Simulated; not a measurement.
# Ta2C: a test of stability by relaxation, part 2 of 2

Aim: for Ta2C, break the symmetry and see whether a relaxation comes back.

DFT PBEsol, scalar-relativistic, plane waves, PAW. The steps go on from the part before.

### 5 Relaxation of the disturbed structure

File input.yaml:

```yaml
crystal:
  lattice:
    - [3.0953006965, 0.0, 0.0]
    - [-1.5476503483, 2.6806090355, 0.0]
    - [0.0, 0.0, 4.9210802952]
  atoms:
    - { symbol: Ta, position: [0.3639391969, 0.6723462962, 0.2429589518] }
    - { symbol: Ta, position: [0.6972725302, 0.3390129629, 0.7372065644] }
    - { symbol: C, position: [-0.0612117271, -0.0113592591, 0.0198344838] }
basis:
  ecutwfc: 420
kpoints:
  mp_grid: { grid: [12, 12, 8] }
hamiltonian:
  xc: pbesol
scf:
  occupations: { method: gaussian, width: 0.15 }
output:
  forces: true
  stress: true
  eigenvalues: true
  write_density: true
  write_potential: true
  elf: true
  volumetric_format: npy
relax:
  adjacent_minimum: "off"
  f_tol: 0.01
  max_steps: 80
  cell: { stress_tol: 0.1 }
```

Launch:

```sh
> dft run input.yaml --threads 1 --pin off --max-ram 2560MiB --backend cpu --events-out ev --progress --plain --runs-dir out
```

Standard output:

```text
Warning: RAYON_NUM_THREADS=1 ignored (pool sized by the plan → 1); use --threads N
Engine: dft, aarch64-unknown-linux-gnu
Pseudopotentials: kind: paw
Pseudopotential: Ta, paw, valence charge 13, recommended cutoff 420 eV (normal), Ta.paw
Pseudopotential: C, paw, valence charge 4, recommended cutoff 420 eV (normal), C.paw
Functional definition: PBEsol
  exchange = pbesol_x
  correlation = pbesol_c
Crystal: 3 atoms, lattice volume = 40.832 Å³
Basis set: ecut = 420 eV, 785 PW (Γ), exchange–correlation on 48×48×72 points (8 copies of the dense FFT grid, shifted against one another)
Bands: 19, of which v1, the nominal top of the filled ones, is band 15 counted from 1 (14 counted from 0)
Symmetry: 1 space group operations
Space group: P1 (ITA 1), of the structure as read, at distance tolerance 3.4e-5 Å
k-points: 580 of 1152 (time reversal used)
Non-local potential: Ta, projectors of the file, l = 0: 3, l = 1: 2, l = 2: 2, l = 3: 1
Non-local potential: C, projectors of the file, l = 0: 2, l = 1: 2, l = 2: 1
PAW form: soft (Blöchl's): semilocal exchange-correlation on the pseudo side does not see the compensation charge
PAW frozen core: Ta, regenerated for the run's functional, and the local potential with it (the file was generated under x = pbe(κ = 0.804, μ = 0.2195149727645171), c = pbe(β = 0.06672455060314922))
PAW frozen core: C, regenerated for the run's functional, and the local potential with it (the file was generated under x = pbe(κ = 0.804, μ = 0.2195149727645171), c = pbe(β = 0.06672455060314922))
PAW one-centre angular grid: Ta, 590 points (default); XC on 64 Gauss nodes
PAW one-centre angular grid: C, 110 points (default); XC on 64 Gauss nodes
Initial density: superposition of atomic densities (neutral atoms: chi_scale 0, normalization atom), corrected by the library's trained network
Initial wavefunctions: pseudopotential atomic-orbital guess
Functional: x = pbesol(κ = 0.804, μ = 0.12345679012345678), c = pbesol(β = 0.046)
SCF iter   1: F=—  HF=-19860.799488 eV  |F-HF|=—  |Δ(HF+E_count)|=         —  Δρ=6.61e-3  dr2=1.45e-2  ethr=1.77e-3  ⟨swp⟩=5.0  Hψ=50225  notcnv=0
preconditioner: auto → Kerker (q_TF=auto, 2.592 Å⁻¹)  [metal: Δε(μ)=0.001 eV  Ē_g=7.168 eV  σ=0.150 eV  W_gap=0.01  n_scr=10 (ndim 8)  ℏωp=21.7 eV  f_vac=0.000  D(μ)=0.62/eV (n_scr^D=2)]
SCF iter   2: F=—  HF=-19860.796845 eV  |F-HF|=—  |Δ(HF+E_count)|=   2.64e-3  Δρ=3.86e-3  dr2=4.52e-3  ethr=4.84e-5  ⟨swp⟩=1.0  Hψ=15679  notcnv=0
SCF iter   3: F=—  HF=-19860.795756 eV  |F-HF|=—  |Δ(HF+E_count)|=   1.09e-3  Δρ=6.56e-4  dr2=1.97e-4  ethr=1.51e-5  ⟨swp⟩=2.9  Hψ=16313  notcnv=0
SCF iter   4: F=—  HF=-19860.795709 eV  |F-HF|=—  |Δ(HF+E_count)|=   4.70e-5  Δρ=1.68e-4  dr2=9.48e-6  ethr=6.58e-7  ⟨swp⟩=2.4  Hψ=13868  notcnv=0
SCF iter   5: F=—  HF=-19860.795707 eV  |F-HF|=—  |Δ(HF+E_count)|=   1.94e-6  Δρ=2.86e-5  dr2=4.97e-7  ethr=3.16e-8  ⟨swp⟩=2.2  Hψ=13934  notcnv=0
SCF iter   6: F=-19860.795707 eV  HF=-19860.795707 eV  |F-HF|=3.15e-8  |Δ(HF+E_count)|=   1.39e-7  Δρ=7.08e-6  dr2=4.29e-8  ethr=3.33e-10  ⟨swp⟩=9.9  Hψ=75562  notcnv=0
SCF 1 converged in 6 iterations: F = -19860.795707 eV  dr2 = 4.29e-8
relax step   1: F+E_penalty+E_count = -19860.79570716 eV  Δ(F+E_penalty+E_count) = +0.000e0 eV  max|allowed force component| = 5.199e0 eV/Å  Δτ_max = 0.0000 Å  P = +8.086 GPa  Ω = 40.832 Å³  (6 SCF iters, dr2 threshold 1.00e-7 eV, accepted)
Crystal: 3 atoms, lattice volume = 40.545 Å³
Basis set: ecut = 420 eV, 781 PW (Γ), exchange–correlation on 48×48×72 points (8 copies of the dense FFT grid, shifted against one another)
Initial density: handed on by an earlier stage of this run
Initial wavefunctions: those handed on with the density
iter 1 solved again at ethr=7.44e-4 eV; its pass at ethr=3.10e-3 eV (dr2=2.23e-1 eV) is discarded
SCF iter   1: F=—  HF=-19861.589432 eV  |F-HF|=—  |Δ(HF+E_count)|=         —  Δρ=2.44e-2  dr2=2.30e-1  ethr=7.44e-4  ⟨swp⟩=1.0  Hψ=75882  notcnv=0
preconditioner: auto → Kerker (q_TF=auto, 2.595 Å⁻¹)  [metal: Δε(μ)=0.005 eV  Ē_g=7.316 eV  σ=0.150 eV  W_gap=0.02  n_scr=10 (ndim 8)  ℏωp=21.8 eV  f_vac=0.000  D(μ)=0.62/eV (n_scr^D=2)]
SCF iter   2: F=—  HF=-19861.534788 eV  |F-HF|=—  |Δ(HF+E_count)|=   5.46e-2  Δρ=1.30e-2  dr2=6.16e-2  ethr=7.44e-4  ⟨swp⟩=2.0  Hψ=11928  notcnv=0
SCF iter   3: F=—  HF=-19861.512055 eV  |F-HF|=—  |Δ(HF+E_count)|=   2.27e-2  Δρ=2.07e-3  dr2=2.00e-3  ethr=2.05e-4  ⟨swp⟩=2.0  Hψ=13893  notcnv=0
SCF iter   4: F=—  HF=-19861.511524 eV  |F-HF|=—  |Δ(HF+E_count)|=   5.30e-4  Δρ=5.76e-4  dr2=9.45e-5  ethr=6.65e-6  ⟨swp⟩=2.0  Hψ=14560  notcnv=0
SCF iter   5: F=—  HF=-19861.511508 eV  |F-HF|=—  |Δ(HF+E_count)|=   1.65e-5  Δρ=5.20e-5  dr2=1.23e-6  ethr=3.15e-7  ⟨swp⟩=2.5  Hψ=15224  notcnv=0
SCF iter   6: F=-19861.511508 eV  HF=-19861.511508 eV  |F-HF|=2.07e-7  |Δ(HF+E_count)|=   1.67e-7  Δρ=1.44e-5  dr2=2.43e-7  ethr=1.00e-9  ⟨swp⟩=11.8  Hψ=87106  notcnv=0
SCF 2 converged in 6 iterations: F = -19861.511508 eV  dr2 = 2.43e-7
relax step   2: F+E_penalty+E_count = -19861.51150755 eV  Δ(F+E_penalty+E_count) = -7.158e-1 eV  max|allowed force component| = 1.567e0 eV/Å  Δτ_max = 0.1669 Å  P = +5.263 GPa  Ω = 40.545 Å³  energy of the carried Pulay correction = +3.319e-4 eV  (6 SCF iters, dr2 threshold 3.00e-7 eV, accepted)
Crystal: 3 atoms, lattice volume = 40.111 Å³
Basis set: ecut = 420 eV, 773 PW (Γ), exchange–correlation on 48×48×72 points (8 copies of the dense FFT grid, shifted against one another)
iter 1 solved again at ethr=7.45e-4 eV; its pass at ethr=3.10e-3 eV (dr2=2.24e-1 eV) is discarded
SCF iter   1: F=—  HF=-19861.558439 eV  |F-HF|=—  |Δ(HF+E_count)|=         —  Δρ=2.10e-2  dr2=2.25e-1  ethr=7.45e-4  ⟨swp⟩=1.0  Hψ=81289  notcnv=0
preconditioner: auto → none  [metal: Δε(μ)=0.000 eV  Ē_g=7.111 eV  σ=0.150 eV  W_gap=0.00  n_scr=8 (ndim 8)  ℏωp=21.9 eV  f_vac=0.000  D(μ)=0.78/eV (n_scr^D=2)]
SCF iter   2: F=—  HF=-19861.515548 eV  |F-HF|=—  |Δ(HF+E_count)|=   4.29e-2  Δρ=7.99e-3  dr2=2.67e-2  ethr=7.45e-4  ⟨swp⟩=2.0  Hψ=17371  notcnv=0
SCF iter   3: F=—  HF=-19861.509887 eV  |F-HF|=—  |Δ(HF+E_count)|=   5.66e-3  Δρ=4.37e-3  dr2=3.61e-3  ethr=8.91e-5  ⟨swp⟩=2.1  Hψ=18424  notcnv=0
SCF iter   4: F=—  HF=-19861.509490 eV  |F-HF|=—  |Δ(HF+E_count)|=   3.97e-4  Δρ=1.61e-3  dr2=3.95e-4  ethr=1.20e-5  ⟨swp⟩=2.3  Hψ=14386  notcnv=0
SCF iter   5: F=—  HF=-19861.509457 eV  |F-HF|=—  |Δ(HF+E_count)|=   3.28e-5  Δρ=2.78e-4  dr2=1.01e-5  ethr=1.32e-6  ⟨swp⟩=2.1  Hψ=13431  notcnv=0
SCF iter   6: F=—  HF=-19861.509459 eV  |F-HF|=—  |Δ(HF+E_count)|=   1.83e-6  Δρ=2.89e-5  dr2=1.00e-7  ethr=1.00e-9  ⟨swp⟩=9.0  Hψ=87351  notcnv=0
SCF iter   7: F=-19861.509459 eV  HF=-19861.509459 eV  |F-HF|=9.46e-11  |Δ(HF+E_count)|=   2.03e-8  Δρ=3.49e-6  dr2=1.26e-9  ethr=3.35e-10  ⟨swp⟩=6.9  Hψ=67750  notcnv=0
SCF 3 converged in 7 iterations: F = -19861.509459 eV  dr2 = 1.26e-9
relax step   3: F+E_penalty+E_count = -19861.50945914 eV  Δ(F+E_penalty+E_count) = +2.048e-3 eV  max|allowed force component| = 1.725e0 eV/Å  Δτ_max = 0.1353 Å  P = +3.269 GPa  Ω = 40.111 Å³  energy of the carried Pulay correction = +8.388e-4 eV  (7 SCF iters, dr2 threshold 3.00e-7 eV, rejected (line search))
Crystal: 3 atoms, lattice volume = 40.888 Å³
iter 1 solved again at ethr=2.76e-4 eV; its pass at ethr=3.10e-3 eV (dr2=8.29e-2 eV) is discarded
SCF iter   1: F=—  HF=-19861.691825 eV  |F-HF|=—  |Δ(HF+E_count)|=         —  Δρ=1.08e-2  dr2=8.45e-2  ethr=2.76e-4  ⟨swp⟩=1.0  Hψ=78730  notcnv=0
preconditioner: auto → Kerker (q_TF=auto, 2.591 Å⁻¹)  [metal: Δε(μ)=0.030 eV  Ē_g=7.252 eV  σ=0.150 eV  W_gap=0.11  n_scr=10 (ndim 8)  ℏωp=21.7 eV  f_vac=0.000  D(μ)=0.60/eV (n_scr^D=2)]
SCF iter   2: F=—  HF=-19861.679173 eV  |F-HF|=—  |Δ(HF+E_count)|=   1.27e-2  Δρ=5.51e-3  dr2=2.38e-2  ethr=2.76e-4  ⟨swp⟩=2.0  Hψ=11929  notcnv=0
SCF iter   3: F=—  HF=-19861.673777 eV  |F-HF|=—  |Δ(HF+E_count)|=   5.40e-3  Δρ=1.35e-3  dr2=2.35e-3  ethr=7.92e-5  ⟨swp⟩=2.0  Hψ=13357  notcnv=0
SCF iter   4: F=—  HF=-19861.673172 eV  |F-HF|=—  |Δ(HF+E_count)|=   6.05e-4  Δρ=3.47e-4  dr2=5.28e-5  ethr=7.82e-6  ⟨swp⟩=2.0  Hψ=14272  notcnv=0
SCF iter   5: F=—  HF=-19861.673156 eV  |F-HF|=—  |Δ(HF+E_count)|=   1.62e-5  Δρ=4.90e-5  dr2=1.08e-6  ethr=1.76e-7  ⟨swp⟩=2.0  Hψ=15208  notcnv=0
SCF iter   6: F=—  HF=-19861.673156 eV  |F-HF|=—  |Δ(HF+E_count)|=   6.44e-8  Δρ=1.10e-5  dr2=6.14e-8  ethr=3.58e-9  ⟨swp⟩=2.0  Hψ=15541  notcnv=0
SCF iter   7: F=—  HF=-19861.673156 eV  |F-HF|=—  |Δ(HF+E_count)|=   1.72e-8  Δρ=1.77e-6  dr2=1.14e-9  ethr=2.05e-10  ⟨swp⟩=2.0  Hψ=15431  notcnv=0
SCF iter   8: F=-19861.673156 eV  HF=-19861.673156 eV  |F-HF|=9.46e-11  |Δ(HF+E_count)|=  2.91e-11  Δρ=3.92e-7  dr2=1.15e-10  ethr=1.00e-12  ⟨swp⟩=7.2  Hψ=56711  notcnv=0
SCF 4 converged in 8 iterations: F = -19861.673156 eV  dr2 = 1.15e-10
relax step   4: F+E_penalty+E_count = -19861.67315555 eV  Δ(F+E_penalty+E_count) = -1.616e-1 eV  max|allowed force component| = 2.409e-1 eV/Å  Δτ_max = 0.0816 Å  P = -0.315 GPa  Ω = 40.888 Å³  energy of the carried Pulay correction = -6.531e-5 eV  (8 SCF iters, accepted)
Crystal: 3 atoms, lattice volume = 40.818 Å³
iter 1 solved again at ethr=4.78e-6 eV; its pass at ethr=3.10e-3 eV (dr2=1.43e-3 eV) is discarded
SCF iter   1: F=—  HF=-19861.679179 eV  |F-HF|=—  |Δ(HF+E_count)|=         —  Δρ=2.61e-3  dr2=1.48e-3  ethr=4.78e-6  ⟨swp⟩=2.0  Hψ=68132  notcnv=0
preconditioner: auto → Kerker (q_TF=auto, 2.592 Å⁻¹)  [metal: Δε(μ)=0.042 eV  Ē_g=7.210 eV  σ=0.150 eV  W_gap=0.16  n_scr=10 (ndim 8)  ℏωp=21.7 eV  f_vac=0.000  D(μ)=0.61/eV (n_scr^D=2)]
SCF iter   2: F=—  HF=-19861.678904 eV  |F-HF|=—  |Δ(HF+E_count)|=   2.76e-4  Δρ=1.46e-3  dr2=4.60e-4  ethr=4.78e-6  ⟨swp⟩=1.0  Hψ=11020  notcnv=0
SCF iter   3: F=—  HF=-19861.678768 eV  |F-HF|=—  |Δ(HF+E_count)|=   1.36e-4  Δρ=1.97e-4  dr2=1.81e-5  ethr=1.53e-6  ⟨swp⟩=2.0  Hψ=13356  notcnv=0
SCF iter   4: F=—  HF=-19861.678760 eV  |F-HF|=—  |Δ(HF+E_count)|=   8.23e-6  Δρ=6.52e-5  dr2=1.38e-6  ethr=6.04e-8  ⟨swp⟩=2.0  Hψ=14701  notcnv=0
SCF iter   5: F=-19861.678759 eV  HF=-19861.678759 eV  |F-HF|=5.34e-8  |Δ(HF+E_count)|=   2.84e-7  Δρ=1.57e-5  dr2=8.06e-8  ethr=1.00e-9  ⟨swp⟩=10.8  Hψ=83595  notcnv=0
SCF 5 converged in 5 iterations: F = -19861.678759 eV  dr2 = 8.06e-8
relax step   5: F+E_penalty+E_count = -19861.67875942 eV  Δ(F+E_penalty+E_count) = -5.604e-3 eV  max|allowed force component| = 2.042e-2 eV/Å  Δτ_max = 0.0195 Å  P = +0.168 GPa  Ω = 40.818 Å³  energy of the carried Pulay correction = +1.626e-5 eV  (5 SCF iters, dr2 threshold 3.00e-7 eV, accepted)
Crystal: 3 atoms, lattice volume = 40.837 Å³
iter 1 solved again at ethr=6.91e-8 eV; its pass at ethr=3.10e-3 eV (dr2=2.07e-5 eV) is discarded
SCF iter   1: F=—  HF=-19861.678778 eV  |F-HF|=—  |Δ(HF+E_count)|=         —  Δρ=1.70e-4  dr2=1.95e-5  ethr=6.91e-8  ⟨swp⟩=2.0  Hψ=66777  notcnv=0
preconditioner: auto → Kerker (q_TF=auto, 2.592 Å⁻¹)  [metal: Δε(μ)=0.048 eV  Ē_g=7.204 eV  σ=0.150 eV  W_gap=0.18  n_scr=10 (ndim 8)  ℏωp=21.7 eV  f_vac=0.000  D(μ)=0.61/eV (n_scr^D=2)]
SCF iter   2: F=—  HF=-19861.678770 eV  |F-HF|=—  |Δ(HF+E_count)|=   7.38e-6  Δρ=6.57e-5  dr2=3.20e-6  ethr=6.51e-8  ⟨swp⟩=2.0  Hψ=13545  notcnv=0
SCF iter   3: F=—  HF=-19861.678770 eV  |F-HF|=—  |Δ(HF+E_count)|=   6.70e-7  Δρ=2.16e-5  dr2=4.22e-7  ethr=1.07e-8  ⟨swp⟩=2.0  Hψ=13410  notcnv=0
SCF iter   4: F=-19861.678770 eV  HF=-19861.678770 eV  |F-HF|=7.73e-9  |Δ(HF+E_count)|=   1.27e-7  Δρ=3.88e-6  dr2=1.06e-8  ethr=5.90e-10  ⟨swp⟩=9.1  Hψ=68650  notcnv=0
SCF 6 converged in 4 iterations: F = -19861.678770 eV  dr2 = 1.06e-8
relax step   6: F+E_penalty+E_count = -19861.67876956 eV  Δ(F+E_penalty+E_count) = -1.013e-5 eV  max|allowed force component| = 1.096e-3 eV/Å  Δτ_max = 0.0006 Å  P = +0.001 GPa  Ω = 40.837 Å³  energy of the carried Pulay correction = -5.708e-6 eV  (4 SCF iters, dr2 threshold 1.77e-7 eV, accepted)
Initial wavefunctions: pseudopotential atomic-orbital guess (no wavefunctions were taken with the density)
iter 1 solved again at ethr=8.88e-8 eV; its pass at ethr=3.10e-3 eV (dr2=2.66e-5 eV) is discarded
SCF iter   1: F=—  HF=-19861.678778 eV  |F-HF|=—  |Δ(HF+E_count)|=         —  Δρ=3.99e-6  dr2=1.10e-8  ethr=8.88e-8  ⟨swp⟩=3.4  Hψ=78211  notcnv=0
preconditioner: auto → Kerker (q_TF=auto, 2.592 Å⁻¹)  [metal: Δε(μ)=0.048 eV  Ē_g=7.205 eV  σ=0.150 eV  W_gap=0.18  n_scr=10 (ndim 8)  ℏωp=21.7 eV  f_vac=0.000  D(μ)=0.61/eV (n_scr^D=2)]
SCF iter   2: F=—  HF=-19861.678774 eV  |F-HF|=—  |Δ(HF+E_count)|=   3.46e-6  Δρ=2.41e-6  dr2=5.31e-9  ethr=3.66e-11  ⟨swp⟩=2.6  Hψ=20941  notcnv=0
SCF iter   3: F=—  HF=-19861.678774 eV  |F-HF|=—  |Δ(HF+E_count)|=   1.49e-9  Δρ=5.78e-7  dr2=2.53e-10  ethr=1.77e-11  ⟨swp⟩=2.0  Hψ=14523  notcnv=0
SCF iter   4: F=-19861.678774 eV  HF=-19861.678774 eV  |F-HF|=7.28e-12  |Δ(HF+E_count)|=  5.82e-11  Δρ=2.51e-7  dr2=1.68e-11  ethr=1.00e-12  ⟨swp⟩=7.4  Hψ=56489  notcnv=0
SCF 7 converged in 4 iterations: F = -19861.678774 eV  dr2 = 1.68e-11
relax step   7: F+E_penalty+E_count = -19861.67877410 eV  Δ(F+E_penalty+E_count) = -4.545e-6 eV  max|allowed force component| = 9.843e-4 eV/Å  Δτ_max = 0.0000 Å  P = +0.003 GPa  Ω = 40.837 Å³  stress off target by 1.30e-2 GPa  SCF on the basis re-selected at this cell (its energy is not comparable with the rows above)  (4 SCF iters)
basis re-selected at this cell: Δ(F+E_penalty+E_count) = -4.545e-6 eV, ΔP = +0.002 GPa vs the last step (what re-selecting the basis moved, of the pressure what is left beyond the Pulay correction that the steps carried, after the strain that the cell walked since its last selection, with what the two solves' SCF thresholds leave and, on support functions, any second-order correction that the steps lacked; it is no measure of the basis error at this ecutwfc). This SCF's stress stands 1.30e-2 GPa from its target on what of the cell is left free (relax.cell.stress_tol is 1.00e-1 GPa) and its largest allowed force component is 9.84e-4 eV/Å (relax.f_tol is 1.00e-2 eV/Å): within both
SCF converged after 4 iterations
Free energy (F): -19861.678774 eV
Harris-Foulkes:  -19861.678774 eV  (|F-HF|=7.28e-12)
Internal energy: -19861.671940 eV  (E = F + TS)
E sigma→0 (E₀):  -19861.675357 eV
Entropy (-TS):   -0.006834 eV (-2.278 meV/atom)
Fermi energy:    18.601269 eV
--- Per-component energies (eV) ---
  E_band       = -187.557327
  E_kinetic    = 822.513504
  E_local      = -1177.230073  (includes V_loc(G=0)·N_el)
  E_nonlocal   = 60.522912
  E_hartree    = 406.613343
  E_xc         = -483.406715
  E_vxc        = -469.159913  (∫ρ·V_xc dr)
  E_paw        = -16640.421491  (= ΣΔE_a)
  E_vpaw       = -237.430676  (= ΣTr[D̂ρ^β])
  E_aug_tail   = 0.000267  (compensation charges beyond the density's cutoff)
  E_ewald      = -2850.712080
  E_core_change = 0.448393  (= ΣΔE_core)
  E_smearing   = -0.006834  (= −TS)
  E_closure    = 0.000000  (closes the sum)
  Σ components = -19861.678774   (vs F -19861.678774, Δ=0.00e0)
--- Forces (eV/Å), atoms counted from 1 ---
  atom   1  Ta    -0.00015033     0.00012093     0.00098432
  atom   2  Ta     0.00006936    -0.00019637    -0.00090683
  atom   3  C      0.00008082     0.00007547    -0.00007747
  max |Σ_I F_I| component: 1.59e-7 eV/Å
--- Stress (GPa, compression-positive) ---
       -0.000463       0.003444      -0.000880
        0.003444       0.012051       0.000975
       -0.000880       0.000975      -0.002366
  P = ⅓ Tr σ = 0.0031 GPa (0.031 kbar)
--- Band table (eV; the first three rows and the last of 580) ---
  k-point 0: bands = ["-49.1448", "-49.0727", "-16.1679", "-15.4508", "-15.4507", "-15.3344", "-15.3343", "-15.2503", "5.5844", "11.6974", "14.9669", "14.9674", "15.5852", "18.5696", "19.0935", "19.0942", "19.7153", "19.7158", "20.9713"]
  k-point 1: bands = ["-49.1421", "-49.0754", "-16.1354", "-15.4465", "-15.4464", "-15.3388", "-15.3387", "-15.2875", "5.6518", "11.5841", "14.9257", "14.9262", "15.6795", "18.3872", "18.9403", "18.9410", "19.8757", "19.8761", "21.2263"]
  k-point 2: bands = ["-49.1343", "-49.0833", "-16.0421", "-15.4341", "-15.4340", "-15.3922", "-15.3513", "-15.3512", "5.8235", "11.3045", "14.8340", "14.8345", "15.9500", "17.9656", "18.6282", "18.6290", "20.3874", "20.3878", "21.7168"]
  k-point 579: bands = ["-49.0706", "-49.0702", "-16.1385", "-16.1102", "-15.5446", "-15.5263", "-15.4973", "-15.4758", "7.2443", "11.7731", "13.9432", "14.9979", "16.0307", "17.4236", "17.5992", "20.1290", "20.1423", "22.9368", "23.4709"]
--- Relaxed structure (6 steps of the walk, 5 accepted, 1 SCFs on fresh bases) ---
  F+E_penalty+E_count = -19861.67877410 eV   max|allowed force component| = 9.843e-4 eV/Å   (the final SCF, on the basis selected at the relaxed cell)
  cell:  # Å, volume = 40.8366 Å³
    - [3.0953159283087, -3.480699927948419e-5, -9.05157632162931e-6]
    - [-1.5476881079499556, 2.6805271471881733, 2.312508776358704e-5]
    - [-1.4390696815736301e-5, 3.4144720683571255e-5, 4.921834837363637]
  atoms:
    - { symbol: Ta, position: [0.33333408739914366, 0.66665925287203, 0.25273715211232056] }
    - { symbol: Ta, position: [0.6666673248606365, 0.33334173269428735, 0.7472622633830099] }
    - { symbol: C, position: [-1.4122597804318475e-6, -9.85566317592227e-7, 5.845046695782679e-7] }
```

Wall time 7 min (1 thread of Arm Neoverse V1, shared host); peak memory 0.69 GiB.

Relaxation path:

```csv
step,E - E(step 1) (eV/cell),largest force component (eV/Å),pressure (GPa),volume (Å³)
1,0.0000,5.1990,8.09,40.83
2,-0.7158,1.5669,5.26,40.54
3,-0.7138,1.7250,3.27,40.11
4,-0.8774,0.2409,-0.32,40.89
5,-0.8831,0.0204,0.17,40.82
6,-0.8831,0.0011,0.00,40.84
7,-0.8831,0.0010,0.00,40.84
```

Step 1 is the start. Step 7 repeats the geometry before it on a plane-wave basis chosen anew for that cell, so its energy need not be comparable with the rows above. Step 3 was tried and not accepted.

|  | before | after | change |
| --- | --- | --- | --- |
| a (Å) | 3.095 | 3.095 | 0.0 % |
| b (Å) | 3.095 | 3.095 | 0.0 % |
| c (Å) | 4.921 | 4.922 | 0.0 % |
| volume (Å³/atom) | 13.61 | 13.61 | 0.0 % |
| shortest distance (Å) | 1.894 | 2.177 | +14.9 % |
| space group (0.01 Å) | P1 | P-3m1 | changed |

Density in a lattice plane of the grid's cell (edges 3.10 and 4.92 Å, at 0.333 of the third edge), which holds Ta.

Ten even steps from '0' (0.19 e/Å³) to '9' (4.54 e/Å³):
```
0000000000110000
0000000013443210
0000000247887531
0000001479999852
0000001489879962
0000001479999852
0000000257888531
0000000013443210
0000000000111000
0000000000000000
0000000000000000
0000000000000000
0000000000000000
0111100000000000
0112110000000000
0111100000000000
0011100000000000
0001000000000000
0000000000000000
0000000000000000
```
Columns run along the first of these edges and rows up along the second, over one cell in 16 and 20 even steps from the bottom left corner. Atoms in the plane (fractional): Ta at (0.67, 0.75).

ELF in the same plane.

Ten even steps from ' ' (0.06) to '@' (0.74):
```
**%%@@@@%%##==::..::::::::..::==
==**%%%%##==::::==**######++::::
::==++**==::::++%%@@@@@@@@%%**::
..::--==::..--##@@##==--**@@%%==
::..----::..==%%@@++    --%%@@**
....----::..==%%@@##----**@@@@++
..::==++--..::**@@@@%%%%@@@@##--
::==****==::..::++##%%%%##**--..
--++****++==::::::--------::::::
================------------====
--::::::::--==++**##########**++
::........::--++##@@@@@@@@%%**--
....::::::..::--**%%@@@@%%##==::
..::------::::::==**%%%%##++::..
::--====--::..::--==****++--::..
..::------::....::--======--....
::::----::::::::::----------::::
============--------------------
**########**++==--::::::::--==++
##%%@@@@%%%%**==::........::--**
```
Columns run along the first of these edges and rows up along the second, over one cell in 16 and 20 even steps from the bottom left corner. Atoms in the plane (fractional): Ta at (0.67, 0.75).

Both are smooth fields of the valence electrons: close to the nuclei they are not physical.

Outside the cores ELF peaks at 0.78 in the shell around C, 0.7 Å from C; 0.74 between the atoms, 1.7 Å from Ta.

### 6 Results

What follows sums up all 2 parts. Changes of volume or cell count from the first structure of part 1.

| quantity | value |
| --- | --- |
| cost of the disturbance | 294.4 meV/atom |
| end of the relaxation, from the reference | -0.0 meV/atom |
| final space group | P-3m1 (tolerance 0.05 Å; reference P-3m1) |
| volume change | +0.01 % |

**Reading.** The relaxation returns to the undisturbed structure, within 1.5 meV/atom: a sign of a true local minimum against this disturbance. The runs treat Ta without spin-orbit coupling.
